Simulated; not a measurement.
# CaPd5 (P6/mmm): comparison of functionals at one structure from a Python script

How far apart do the functionals lie for CaPd5 (P6/mmm) at one structure? The task is a comparison of functionals at one structure, for CaPd5 (P6/mmm).

All numbers are computed with an electronic-structure code through its Python package. The levels of theory stand in the script.

**1. The system**

Symmetry: P6/mmm, No. 191, hexagonal system. Conventional cell: a = 5.147 Å, b = 5.147 Å, c = 4.224 Å, α = 90.00°, β = 90.00°, γ = 120.00°. Ca (site symmetry 6/mmm) has 18 Pd at 2.97 to 3.33 Å as nearest neighbours. Pd (site symmetry mmm) has 8 Pd at 2.57 to 2.58 Å as nearest neighbours. Pd (site symmetry -6m2) is surrounded by 6 Pd at 2.58 Å.

No structure file is read: the coordinates are typed or built in the script.

**2. The code**

xc.py

```python
"""Functional comparison for CaPd5 (totals differ with the potentials too)."""

import csv

import dft

lattice = dft.Lattice.of(
    (5.147, 0.0, 0.0),
    (-2.5735, 4.457433, 0.0),
    (0.0, 0.0, 4.224),
)
sites = [
    ("Ca", (0.0, 0.0, 0.0)),
    ("Pd", (0.5, 0.0, 0.5)),
    ("Pd", (0.5, 0.5, 0.5)),
    ("Pd", (0.0, 0.5, 0.5)),
    ("Pd", (1 / 3, 2 / 3, 0.0)),
    ("Pd", (2 / 3, 1 / 3, 0.0)),
]
xtal = dft.Crystal(lattice=lattice)
for symbol, position in sites:
    xtal = xtal.atom(symbol, position)

base = (
    xtal.calculation()
    .basis(38 * dft.Ry)
    .kpoints(5, 5, 6, center="gamma")
    .occupations("fermi_dirac", width=50 * dft.meV)
    .stress()
)

rows = []
for value in ["pbesol", "blyp", "lda"]:
    rep = base.functional(value).run().report
    rows.append((value, rep["free_energy_ev"] / len(rep["lattice"]["sites"]), rep["n_iterations"], sum(rep["stress_gpa"][i][i] for i in range(3)) / 3, rep["n_kpoints"]))

with open("xc.csv", "w", newline="") as handle:
    writer = csv.writer(handle)
    writer.writerow(["functional", "F/atom (eV)", "iterations", "P (GPa)", "k-points"])
    writer.writerows([round(v, 5) if isinstance(v, float) else v for v in row] for row in rows)
print(open("xc.csv").read())
```

**3. The input behind the calls**

The package turns the script's settings into the engine's input (first run):

```yaml
crystal:
  lattice:
    - [5.147, 0.0, 0.0]
    - [-2.5735, 4.457433, 0.0]
    - [0.0, 0.0, 4.224]
  atoms:
    - { symbol: Ca, position: [0.0, 0.0, 0.0] }
    - { symbol: Pd, position: [0.5, 0.0, 0.5] }
    - { symbol: Pd, position: [0.5, 0.5, 0.5] }
    - { symbol: Pd, position: [0.0, 0.5, 0.5] }
    - { symbol: Pd, position: [0.3333333333333333, 0.6666666666666666, 0.0] }
    - { symbol: Pd, position: [0.6666666666666666, 0.3333333333333333, 0.0] }
basis:
  ecutwfc: 517.016338673772
kpoints:
  mp_grid:
    grid: [5, 5, 6]
    shift: [0.0, 0.0, 0.0]
hamiltonian:
  xc: pbesol
scf:
  occupations:
    method: fermi_dirac
    width: 0.05
output:
  stress: true
```

**4. Running it**

Run with:

```bash
$ python xc.py
```

The log of the run:

```text
functional,F/atom (eV),iterations,P (GPa),k-points
pbesol,-6054.77832,8,14.04856,20
blyp,-6126.96928,7,30.23974,20
lda,-5999.585,8,8.90689,20
```

It took 11 s on 1 thread of Intel Xeon 6975P-C (Granite Rapids), shared host; peak memory 0.54 GiB.

**5. What changed from run to run**

The engine's inputs for the other runs:

Run 2, against run 1:

```diff
@@ -20 +20 @@
-  xc: pbesol
+  xc: blyp
```

Run 3, against run 1:

```diff
@@ -20 +20 @@
-  xc: pbesol
+  xc: lda
```

**6. Run by run**

One row for each of the 3 runs:

```
run  functional  energy (eV/atom)  pressure (GPa)  SCF cycles  CPU time (s)
  1      pbesol        -6054.7783           14.05           8           3.5
  2        blyp        -6126.9693           30.24           7           3.4
  3         lda        -5999.5850            8.91           8           3.5
```

Energies are free energies F = E - TS of the smeared occupations. Totals under unlike functionals or potentials can't be compared directly.

**7. Summary of results**

| quantity | value |
| --- | --- |
| runs compared | 3 |
| pressure at this cell | 8.9 (lda) to 30.2 GPa (blyp) |

What this shows: From lowest to highest: LDA (8.9 GPa), PBEsol (14.0 GPa) and BLYP (30.2 GPa). At a fixed cell a lower pressure usually means a smaller equilibrium volume, so LDA prefers the smallest cell and BLYP the largest. Caveats:
- The mesh is modest for a metal, so energies can be off by several to tens of meV an atom and pressures by half a GPa or more; differences at equal mesh fare better.
- Pressure is positive in compression.
- Total energies of different functionals can't be compared; pressures, moments and gaps at this one structure can.
